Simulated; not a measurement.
# C₄H₁₁BN₂: single points with varied inputs

Aim: run C₄H₁₁BN₂ under a spread of inputs, and see what each costs and gives.

Computed with an electronic-structure code, Gaussian basis. Level: the settings change from run to run.

1 further run of the same task is left out (it didn't finish). Runs told in other sessions of the task aren't counted.

**1. The molecule**

The structure was relaxed beforehand with PBE0-D4 in a triple-zeta def2 set.

SMILES `CC1=[N+](C)[BH2-]N1C`, 18 atoms, charge 0, spin multiplicity 1.

Atoms are counted from 1 here; the program's logs count them from 0.

Bond lengths: C1–C2 1.484 Å, C1–H8 1.093 Å, C1–H9 1.089 Å, C1–H10 1.091 Å, C2–N3 1.322 Å, C2–N6 1.321 Å, N3–C4 1.426 Å, N3–B5 1.584 Å, C4–H11 1.097 Å, C4–H12 1.092 Å, C4–H13 1.094 Å, B5–N6 1.584 Å, B5–H14 1.210 Å, B5–H15 1.210 Å, N6–C7 1.426 Å, C7–H16 1.096 Å, C7–H17 1.093 Å, C7–H18 1.092 Å. Angles: C2–C1–H8 110.2°, C2–C1–H9 111.1°, C2–C1–H10 110.5°, H8–C1–H9 108.2°, H8–C1–H10 107.9°, H9–C1–H10 108.8°, C1–C2–N3 128.5°, C1–C2–N6 129.6°, N3–C2–N6 101.9°, C2–N3–C4 128.7°, C2–N3–B5 88.7°, C4–N3–B5 138.6°, N3–C4–H11 112.1°, N3–C4–H12 109.9°, N3–C4–H13 111.1°, H11–C4–H12 107.7°, H11–C4–H13 108.1°, H12–C4–H13 107.9° and more.

**2. r2SCAN50/cc-pVTZ-DK**

Set apart from the defaults: charge -1, multiplicity 2, D3(BJ) with three-body dispersion, the search for lower states set to full.

File in.yaml:

```yaml
crystal:
  periodic: [false, false, false]
  atoms:
    - {symbol: C, position_ang: [1.434299, 0.603296, 0.974808]}
    - {symbol: C, position_ang: [0.270082, 0.135261, 0.183240]}
    - {symbol: N, position_ang: [0.264071, -0.480562, -0.986584]}
    - {symbol: C, position_ang: [1.332489, -1.160952, -1.642221]}
    - {symbol: B, position_ang: [-1.315539, -0.557291, -0.896983]}
    - {symbol: N, position_ang: [-1.019142, 0.195954, 0.464965]}
    - {symbol: C, position_ang: [-1.716692, 1.015285, 1.400270]}
    - {symbol: H, position_ang: [1.944969, -0.246926, 1.434888]}
    - {symbol: H, position_ang: [1.122432, 1.282984, 1.766659]}
    - {symbol: H, position_ang: [2.151134, 1.117918, 0.332662]}
    - {symbol: H, position_ang: [1.367200, -2.225261, -1.377802]}
    - {symbol: H, position_ang: [1.207673, -1.091801, -2.724810]}
    - {symbol: H, position_ang: [2.298473, -0.716017, -1.386457]}
    - {symbol: H, position_ang: [-1.897505, 0.118051, -1.714394]}
    - {symbol: H, position_ang: [-1.739690, -1.681223, -0.754507]}
    - {symbol: H, position_ang: [-2.140157, 1.906292, 0.921710]}
    - {symbol: H, position_ang: [-1.060441, 1.342516, 2.210867]}
    - {symbol: H, position_ang: [-2.541254, 0.453675, 1.845486]}
basis:
  gaussian: {orbitals: cc-pVTZ-DK}
total_charge: -1
magnetization: {spin_polarized: true, initial_magnetization: 1}
hamiltonian: {xc: {name: r2SCAN50}, dispersion: d3bjatm}
scf: {lower_state_search: full}
output: {forces: true}
```

Command:

```sh
> dft run in.yaml --threads 4 --pin off --events-out ev --progress --plain --max-ram 11315MiB
```

The log of the run:

```text
Functional definition: r2SCAN50
  name "r2SCAN50"
  cite "Bursch, Neugebauer, Ehlert & Grimme, J. Chem. Phys. 156, 134105 (2022) doi:10.1063/5.0086040"
  cite "Furness, Kaplan, Ning, Perdew & Sun, J. Phys. Chem. Lett. 11, 8208 (2020) doi:10.1021/acs.jpclett.0c02405"
  cite "Furness, Kaplan, Ning, Perdew & Sun, J. Phys. Chem. Lett. 11, 9248 (2020) doi:10.1021/acs.jpclett.0c03077"
  parent r2scan
  parameter a = 0.5
  parameter k0 = 0.174
  parameter k1 = 0.065
  parameter a1 = 4.9479
  exchange = (1 - a)*r2scan_x(k0 = k0, k1 = k1, a1 = a1) + a*exact_x
  correlation = r2scan_c
2086 factors; their error is unknown
mean field evaluation 1: about -7978.0695 eV, gradient 2.9e1 eV
mean field evaluation 2: about -7979.5687 eV, gradient 2.3e1 eV
mean field evaluation 4: about -7982.0095 eV, gradient 1.6e0 eV
mean field evaluation 8: about -7982.0327 eV, gradient 2.0e-1 eV
mean field evaluation 16: about -7982.0394 eV, gradient 9.7e-3 eV
mean field evaluation 32: about -7982.0394 eV, gradient 1.8e-5 eV
mean field evaluation 64: about -7982.0394 eV, gradient 2.8e-2 eV
mean field evaluation 96: about -7982.0393 eV, gradient 1.6e-2 eV
mean field evaluation 128: about -7982.0394 eV, gradient 1.6e-2 eV
mean field -7982.03937216 eV, -293.3345365062 hartree, gradient 1.8e-5 eV, S^2 0.758915; 6 other end points of the search recorded, 0 dependent functions left out
the calculation of the forces begins
reference -7982.03938294 eV, -293.3345369023 hartree; 28, 27 occupied and 336, 337 virtual orbitals, 2086 factors
Total energy: -7982.18492256 eV, -293.3398853849 hartree
Relativity: scalar
Atom 0 at     1.434299     0.603296     0.974808 Å, force    -1.125530    -0.441164    -0.728055 eV/Å
Atom 1 at     0.270082     0.135261     0.183240 Å, force     3.888829     2.462737     2.705508 eV/Å
Atom 2 at     0.264071    -0.480562    -0.986584 Å, force     0.015504    -1.095656    -3.493674 eV/Å
Atom 3 at     1.332489    -1.160952    -1.642221 Å, force    -1.069161     0.454148     0.664157 eV/Å
Atom 4 at    -1.315539    -0.557291    -0.896983 Å, force     1.025216     0.437744     0.761128 eV/Å
Atom 5 at    -1.019142     0.195954     0.464965 Å, force    -3.709713    -0.616381     1.172971 eV/Å
Atom 6 at    -1.716692     1.015285     1.400270 Å, force     0.633540    -0.757463    -1.100670 eV/Å
Atom 7 at     1.944969    -0.246926     1.434888 Å, force     0.650640    -0.066022     0.448893 eV/Å
Atom 8 at     1.122432     1.282984     1.766659 Å, force     0.081721    -0.121407    -0.110400 eV/Å
Atom 9 at     2.151134     1.117918     0.332662 Å, force     0.254941     0.068364     0.108603 eV/Å
Atom 10 at     1.367200    -2.225261    -1.377802 Å, force     0.266486    -0.271917    -0.097154 eV/Å
Atom 11 at     1.207673    -1.091801    -2.724810 Å, force     0.105648    -0.087756     0.145925 eV/Å
Atom 12 at     2.298473    -0.716017    -1.386457 Å, force    -0.180041    -0.125077    -0.050618 eV/Å
Atom 13 at    -1.897505     0.118051    -1.714394 Å, force    -0.335783     0.044217    -0.320234 eV/Å
Atom 14 at    -1.739690    -1.681223    -0.754507 Å, force    -0.319728    -0.345612    -0.144388 eV/Å
Atom 15 at    -2.140157     1.906292     0.921710 Å, force    -0.107035     0.315491     0.176168 eV/Å
Atom 16 at    -1.060441     1.342516     2.210867 Å, force    -0.125796    -0.044907    -0.132094 eV/Å
Atom 17 at    -2.541254     0.453675     1.845486 Å, force     0.050264     0.190658    -0.006066 eV/Å
Dipole moment:     0.579671     0.282395     0.417911 e Å
```

Wall time 91 s (4 threads of Arm Neoverse V2, shared host); peak memory 2 GiB.

Largest force 5.339 eV/Å, ⟨S²⟩ 0.759.

**3. B3LYP/def2-mTZVP**

This run has D3(BJ) dispersion.

in.yaml: that of step 2 with these lines changed.

```diff
@@ -22,7 +22,3 @@
 basis:
-  gaussian: {orbitals: cc-pVTZ-DK}
-total_charge: -1
-magnetization: {spin_polarized: true, initial_magnetization: 1}
-hamiltonian: {xc: {name: r2SCAN50}, dispersion: d3bjatm}
-scf: {lower_state_search: full}
-output: {forces: true}
+  gaussian: {orbitals: def2-mTZVP}
+hamiltonian: {xc: {name: B3LYP}, dispersion: d3bj}
```

Same command.

The log of the run:

```text
Functional definition: B3LYP
  name "B3LYP"
  cite "Stephens, Devlin, Chabalowski & Frisch, J. Phys. Chem. 98, 11623 (1994) doi:10.1021/j100096a001"
  cite "Becke, Phys. Rev. A 38, 3098 (1988) doi:10.1103/PhysRevA.38.3098"
  cite "Lee, Yang & Parr, Phys. Rev. B 37, 785 (1988) doi:10.1103/PhysRevB.37.785"
  cite "Vosko, Wilk & Nusair, Can. J. Phys. 58, 1200 (1980) doi:10.1139/p80-159"
  parameter a0 = 0.2
  parameter ax = 0.72
  parameter ac = 0.81
  exchange = (1 - a0 - ax)*slater_x + ax*b88_x + a0*exact_x
  correlation = (1 - ac)*vwn_rpa_c + ac*lyp_c
1670 factors; their error is unknown
mean field evaluation 1: about -7972.6378 eV, gradient 7.9e1 eV
mean field evaluation 2: about -7963.4278 eV, gradient 9.9e1 eV
mean field evaluation 4: about -7986.6664 eV, gradient 5.8e0 eV
mean field evaluation 8: about -7986.7326 eV, gradient 2.6e-1 eV
mean field evaluation 16: about -7986.6659 eV, gradient 4.8e-4 eV
mean field -7986.66587978 eV, -293.5045575254 hartree, gradient 8.2e-5 eV, S^2 0.000000; 0 other end points of the search recorded, 0 dependent functions left out
reference -7986.66623240 eV, -293.5045704839 hartree; 27, 27 occupied and 139, 139 virtual orbitals, 1670 factors
Total energy: -7987.32679104 eV, -293.5288455661 hartree
```

It took 2.1 s on 4 threads of Arm Neoverse V2, shared host.

**4. r2SCANh/cc-pVDZ**

Options: multiplicity 3, a point charge of 1.00 e beside it, D4 dispersion, the search for lower states set to full.

in.yaml: that of step 3 with these lines changed.

```diff
@@ -22,3 +22,6 @@
 basis:
-  gaussian: {orbitals: def2-mTZVP}
-hamiltonian: {xc: {name: B3LYP}, dispersion: d3bj}
+  gaussian: {orbitals: cc-pVDZ, point_charges: [{charge: 1.00, position_ang: [5.290, 0.141, 0.123]}]}
+magnetization: {spin_polarized: true, initial_magnetization: 2}
+hamiltonian: {xc: {name: r2SCANh}, dispersion: d4}
+scf: {lower_state_search: full}
+output: {forces: true}
```

Launched as before.

The log of the run:

```text
Functional definition: r2SCANh
  name "r2SCANh"
  cite "Bursch, Neugebauer, Ehlert & Grimme, J. Chem. Phys. 156, 134105 (2022) doi:10.1063/5.0086040"
  cite "Furness, Kaplan, Ning, Perdew & Sun, J. Phys. Chem. Lett. 11, 8208 (2020) doi:10.1021/acs.jpclett.0c02405"
  cite "Furness, Kaplan, Ning, Perdew & Sun, J. Phys. Chem. Lett. 11, 9248 (2020) doi:10.1021/acs.jpclett.0c03077"
  parent r2scan
  parameter a = 0.1
  parameter k0 = 0.174
  parameter k1 = 0.065
  parameter a1 = 4.9479
  exchange = (1 - a)*r2scan_x(k0 = k0, k1 = k1, a1 = a1) + a*exact_x
  correlation = r2scan_c
1399 factors; integrals over basis functions are off by at most 1.3e-3 eV
mean field evaluation 1: about -7966.9163 eV, gradient 4.0e1 eV
mean field evaluation 2: about -7967.1336 eV, gradient 4.0e1 eV
mean field evaluation 4: about -7974.9413 eV, gradient 1.0e1 eV
mean field evaluation 8: about -7975.4576 eV, gradient 6.1e-1 eV
mean field evaluation 16: about -7975.4650 eV, gradient 1.5e-3 eV
mean field evaluation 32: about -7732.6025 eV, gradient 1.8e2 eV
mean field evaluation 64: about -7975.2403 eV, gradient 2.7e0 eV
mean field evaluation 96: about -7975.4650 eV, gradient 5.3e-3 eV
mean field evaluation 128: about -7975.4650 eV, gradient 2.0e-5 eV
mean field evaluation 160: about -7975.4626 eV, gradient 6.0e-1 eV
mean field -7975.46501247 eV, -293.0929332437 hartree, gradient 5.2e-5 eV, S^2 2.012811; 6 other end points of the search recorded, 0 dependent functions left out
the calculation of the forces begins
reference -7975.46502548 eV, -293.0929337220 hartree; 28, 26 occupied and 125, 127 virtual orbitals, 1399 factors
Total energy: -7975.57831830 eV, -293.0970971562 hartree
Atom 0 at     1.434299     0.603296     0.974808 Å, force    -1.019100    -0.644476    -0.618959 eV/Å
Atom 1 at     0.270082     0.135261     0.183240 Å, force     5.989689     2.776878     3.631568 eV/Å
Atom 2 at     0.264071    -0.480562    -0.986584 Å, force    -0.170077    -2.012468    -3.180783 eV/Å
Atom 3 at     1.332489    -1.160952    -1.642221 Å, force    -0.526070     0.583430     0.030064 eV/Å
Atom 4 at    -1.315539    -0.557291    -0.896983 Å, force    -1.042852    -0.428300    -0.595913 eV/Å
Atom 5 at    -1.019142     0.195954     0.464965 Å, force    -4.631109     0.190049     0.382356 eV/Å
Atom 6 at    -1.716692     1.015285     1.400270 Å, force     0.420031    -0.557988     0.045726 eV/Å
Atom 7 at     1.944969    -0.246926     1.434888 Å, force     0.747085    -0.408342     0.646570 eV/Å
Atom 8 at     1.122432     1.282984     1.766659 Å, force     0.014189     0.194488     0.215691 eV/Å
Atom 9 at     2.151134     1.117918     0.332662 Å, force     0.613147     0.533694    -0.289569 eV/Å
Atom 10 at     1.367200    -2.225261    -1.377802 Å, force    -0.105851    -0.399192     0.149150 eV/Å
Atom 11 at     1.207673    -1.091801    -2.724810 Å, force    -0.061375    -0.072223    -0.244639 eV/Å
Atom 12 at     2.298473    -0.716017    -1.386457 Å, force     0.247507     0.140535     0.123511 eV/Å
Atom 13 at    -1.897505     0.118051    -1.714394 Å, force    -0.073732     0.100899    -0.142251 eV/Å
Atom 14 at    -1.739690    -1.681223    -0.754507 Å, force    -0.094362    -0.188421     0.033623 eV/Å
Atom 15 at    -2.140157     1.906292     0.921710 Å, force    -0.099198     0.217308    -0.307880 eV/Å
Atom 16 at    -1.060441     1.342516     2.210867 Å, force     0.165655     0.060339     0.113966 eV/Å
Atom 17 at    -2.541254     0.453675     1.845486 Å, force    -0.273042    -0.110460    -0.033785 eV/Å
Dipole moment:    -0.125611     0.168308     0.277533 e Å
```

Wall time 28 s (4 threads of Arm Neoverse V2, shared host).

Largest force 7.535 eV/Å, dipole 1.67 D, ⟨S²⟩ 2.013.

**5. BHLYP/aug-cc-pVTZ**

This run has coordinates scaled by 0.92, finite nuclei, D3(BJ) dispersion, the search for lower states set to off.

File in.yaml:

```yaml
crystal:
  periodic: [false, false, false]
  atoms:
    - {symbol: C, position_ang: [1.319555, 0.555032, 0.896823]}
    - {symbol: C, position_ang: [0.248475, 0.124440, 0.168581]}
    - {symbol: N, position_ang: [0.242945, -0.442117, -0.907658]}
    - {symbol: C, position_ang: [1.225890, -1.068076, -1.510843]}
    - {symbol: B, position_ang: [-1.210296, -0.512708, -0.825225]}
    - {symbol: N, position_ang: [-0.937610, 0.180277, 0.427768]}
    - {symbol: C, position_ang: [-1.579357, 0.934062, 1.288249]}
    - {symbol: H, position_ang: [1.789372, -0.227172, 1.320097]}
    - {symbol: H, position_ang: [1.032637, 1.180345, 1.625326]}
    - {symbol: H, position_ang: [1.979043, 1.028484, 0.306049]}
    - {symbol: H, position_ang: [1.257824, -2.047240, -1.267578]}
    - {symbol: H, position_ang: [1.111059, -1.004457, -2.506825]}
    - {symbol: H, position_ang: [2.114595, -0.658735, -1.275540]}
    - {symbol: H, position_ang: [-1.745704, 0.108607, -1.577242]}
    - {symbol: H, position_ang: [-1.600515, -1.546725, -0.694146]}
    - {symbol: H, position_ang: [-1.968945, 1.753788, 0.847973]}
    - {symbol: H, position_ang: [-0.975606, 1.235115, 2.033998]}
    - {symbol: H, position_ang: [-2.337954, 0.417381, 1.697847]}
basis:
  gaussian: {orbitals: aug-cc-pVTZ, nuclear_model: gaussian}
hamiltonian: {xc: {name: BHLYP}, dispersion: d3bj}
scf: {lower_state_search: off}
```

Same command.

The log of the run:

```text
Functional definition: BHLYP
  name "BHLYP"
  cite "Becke, J. Chem. Phys. 98, 1372 (1993) doi:10.1063/1.464304"
  cite "Becke, Phys. Rev. A 38, 3098 (1988) doi:10.1103/PhysRevA.38.3098"
  cite "Lee, Yang & Parr, Phys. Rev. B 37, 785 (1988) doi:10.1103/PhysRevB.37.785"
  parameter a = 0.5
  exchange = (1 - a)*b88_x + a*exact_x
  correlation = lyp_c
these checks for a lower state are left out or cut short: stability, starts, cluster_reference, orbital_swaps, neighbouring_geometries, increment
2331 factors; their error is unknown
mean field evaluation 1: about -7964.8828 eV, gradient 8.0e1 eV
mean field evaluation 2: about -7967.7148 eV, gradient 7.0e1 eV
mean field evaluation 4: about -7978.4707 eV, gradient 2.9e0 eV
mean field evaluation 8: about -7978.4883 eV, gradient 1.4e-1 eV
mean field evaluation 16: about -7978.4772 eV, gradient 4.1e-4 eV
mean field -7978.47719330 eV, -293.2036288477 hartree, gradient 3.8e-6 eV, S^2 0.000000; 0 other end points of the search recorded, 0 dependent functions left out
reference -7978.47744413 eV, -293.2036380657 hartree; 27, 27 occupied and 548, 548 virtual orbitals, 2331 factors
Total energy: -7979.02599682 eV, -293.2237970051 hartree
Checks for a lower state left out: stability, starts, cluster_reference, orbital_swaps, neighbouring_geometries, increment
```

Wall time 12 s (4 threads of Arm Neoverse V2, shared host); peak memory 2.2 GiB.

**6. HF/def2-TZVPD**

This run has multiplicity 3, the search for lower states set to off.

File in.yaml:

```yaml
crystal:
  periodic: [false, false, false]
  atoms:
    - {symbol: C, position_ang: [1.434299, 0.603296, 0.974808]}
    - {symbol: C, position_ang: [0.270082, 0.135261, 0.183240]}
    - {symbol: N, position_ang: [0.264071, -0.480562, -0.986584]}
    - {symbol: C, position_ang: [1.332489, -1.160952, -1.642221]}
    - {symbol: B, position_ang: [-1.315539, -0.557291, -0.896983]}
    - {symbol: N, position_ang: [-1.019142, 0.195954, 0.464965]}
    - {symbol: C, position_ang: [-1.716692, 1.015285, 1.400270]}
    - {symbol: H, position_ang: [1.944969, -0.246926, 1.434888]}
    - {symbol: H, position_ang: [1.122432, 1.282984, 1.766659]}
    - {symbol: H, position_ang: [2.151134, 1.117918, 0.332662]}
    - {symbol: H, position_ang: [1.367200, -2.225261, -1.377802]}
    - {symbol: H, position_ang: [1.207673, -1.091801, -2.724810]}
    - {symbol: H, position_ang: [2.298473, -0.716017, -1.386457]}
    - {symbol: H, position_ang: [-1.897505, 0.118051, -1.714394]}
    - {symbol: H, position_ang: [-1.739690, -1.681223, -0.754507]}
    - {symbol: H, position_ang: [-2.140157, 1.906292, 0.921710]}
    - {symbol: H, position_ang: [-1.060441, 1.342516, 2.210867]}
    - {symbol: H, position_ang: [-2.541254, 0.453675, 1.845486]}
basis:
  gaussian: {orbitals: def2-TZVPD}
magnetization: {spin_polarized: true, initial_magnetization: 2}
hamiltonian: {xc: {name: HF}}
scf: {lower_state_search: off}
output: {forces: true}
```

The command is unchanged.

The log of the run:

```text
Functional definition: HF
  name "HF"
  cite "Fock, Z. Phys. 61, 126 (1930) doi:10.1007/BF01340294"
  parent pbe
  exchange = exact_x
  correlation = 0
these checks for a lower state are left out or cut short: stability, starts, cluster_reference, orbital_swaps, neighbouring_geometries, increment
2200 factors; their error is unknown
mean field evaluation 1: about -7924.5101 eV, gradient 2.9e1 eV
mean field evaluation 2: about -7929.2416 eV, gradient 1.2e1 eV
mean field evaluation 4: about -7930.2595 eV, gradient 1.4e0 eV
mean field evaluation 8: about -7930.2956 eV, gradient 1.2e-1 eV
mean field evaluation 16: about -7924.6345 eV, gradient 2.9e1 eV
mean field -7930.40164611 eV, -291.4368850752 hartree, gradient 1.5e-6 eV, S^2 2.040736; 0 other end points of the search recorded, 0 dependent functions left out
the calculation of the forces begins
reference -7930.40164611 eV, -291.4368850752 hartree; 28, 26 occupied and 330, 332 virtual orbitals, 2200 factors
Total energy: -7930.40164611 eV, -291.4368850752 hartree
Atom 0 at     1.434299     0.603296     0.974808 Å, force     0.044196    -0.431739    -0.139314 eV/Å
Atom 1 at     0.270082     0.135261     0.183240 Å, force     5.256104     2.902219     3.619400 eV/Å
Atom 2 at     0.264071    -0.480562    -0.986584 Å, force    -0.882006    -2.091455    -2.915591 eV/Å
Atom 3 at     1.332489    -1.160952    -1.642221 Å, force     0.459667     0.160744    -0.436489 eV/Å
Atom 4 at    -1.315539    -0.557291    -0.896983 Å, force    -0.887633    -0.358465    -0.557208 eV/Å
Atom 5 at    -1.019142     0.195954     0.464965 Å, force    -3.955853    -0.144740    -0.160017 eV/Å
Atom 6 at    -1.716692     1.015285     1.400270 Å, force    -0.096183    -0.019939     0.576530 eV/Å
Atom 7 at     1.944969    -0.246926     1.434888 Å, force     0.353518     0.268958     0.270333 eV/Å
Atom 8 at     1.122432     1.282984     1.766659 Å, force     0.177554    -0.122459    -0.203516 eV/Å
Atom 9 at     2.151134     1.117918     0.332662 Å, force     0.053298     0.074237     0.289957 eV/Å
Atom 10 at     1.367200    -2.225261    -1.377802 Å, force    -0.206362     0.333387     0.083712 eV/Å
Atom 11 at     1.207673    -1.091801    -2.724810 Å, force    -0.051422    -0.059929     0.335805 eV/Å
Atom 12 at     2.298473    -0.716017    -1.386457 Å, force    -0.376915    -0.158048    -0.036478 eV/Å
Atom 13 at    -1.897505     0.118051    -1.714394 Å, force    -0.023997    -0.085203    -0.030142 eV/Å
Atom 14 at    -1.739690    -1.681223    -0.754507 Å, force    -0.079498     0.025979    -0.064782 eV/Å
Atom 15 at    -2.140157     1.906292     0.921710 Å, force     0.219998    -0.308315    -0.064135 eV/Å
Atom 16 at    -1.060441     1.342516     2.210867 Å, force    -0.212001    -0.127897    -0.332923 eV/Å
Atom 17 at    -2.541254     0.453675     1.845486 Å, force     0.207533     0.142665    -0.235142 eV/Å
Dipole moment:     0.329609     0.144305     0.237875 e Å
Checks for a lower state left out: stability, starts, cluster_reference, orbital_swaps, neighbouring_geometries, increment
```

Wall time 11 s (4 threads of Arm Neoverse V2, shared host); peak memory 1.8 GiB.

Largest force 7.011 eV/Å, dipole 2.07 D, ⟨S²⟩ 2.041.

**7. wB97X/def2-SVPD**

in.yaml: that of step 6 with these lines changed.

```diff
@@ -22,6 +22,3 @@
 basis:
-  gaussian: {orbitals: def2-TZVPD}
-magnetization: {spin_polarized: true, initial_magnetization: 2}
-hamiltonian: {xc: {name: HF}}
-scf: {lower_state_search: off}
-output: {forces: true}
+  gaussian: {orbitals: def2-SVPD}
+hamiltonian: {xc: {name: wB97X}}
```

Same command.

The log of the run:

```text
Functional definition: wB97X
  name "wB97X"
  cite "Chai & Head-Gordon, J. Chem. Phys. 128, 084106 (2008) doi:10.1063/1.2834918"
  cite "Becke, J. Chem. Phys. 107, 8554 (1997) doi:10.1063/1.475007"
  parameter omega = 0.3/bohr
  parameter cx = 0.157706
  parameter cx1 = 0.726479
  parameter cx2 = 1.04760
  parameter cx3 = -5.70635
  parameter cx4 = 13.2794
  parameter css1 = -4.33879
  parameter css2 = 18.2308
  parameter css3 = -31.7430
  parameter css4 = 17.2901
  parameter cos1 = 2.37031
  parameter cos2 = -11.3995
  parameter cos3 = 6.58405
  parameter cos4 = -3.78132
  # The coefficients of nought are those of the uniform gas.
  exchange = spin_sum(e_x_unif_sr(omega)*poly(b97_u_x, 1 - cx, cx1, cx2, cx3, cx4)) + cx*exact_x_sr(omega)
      + exact_x_lr(omega)
  correlation = spin_sum(e_c_pw_same_spin*poly(b97_u_same, 1, css1, css2, css3, css4))
      + integral(e_c_pw_opposite_spin*poly(b97_u_opposite, 1, cos1, cos2, cos3, cos4))
1889 factors; their error is unknown
746 factors; integrals over basis functions are off by at most 2.7e-6 eV
mean field evaluation 1: about -7972.6170 eV, gradient 4.3e1 eV
mean field evaluation 2: about -7974.5996 eV, gradient 3.4e1 eV
mean field evaluation 4: about -7976.8464 eV, gradient 1.8e0 eV
mean field evaluation 8: about -7976.8540 eV, gradient 9.8e-2 eV
mean field evaluation 16: about -7976.7846 eV, gradient 2.2e-4 eV
mean field -7976.78464082 eV, -293.1414286911 hartree, gradient 6.1e-5 eV, S^2 0.000000; 0 other end points of the search recorded, 0 dependent functions left out
reference -7976.78459737 eV, -293.1414270945 hartree; 27, 27 occupied and 201, 201 virtual orbitals, 1889 factors
Total energy: -7976.78459737 eV, -293.1414270945 hartree
```

Run time: 9.5 s. Hardware: 4 threads of Arm Neoverse V2, shared host.

(Continued in part 2 of 2.)
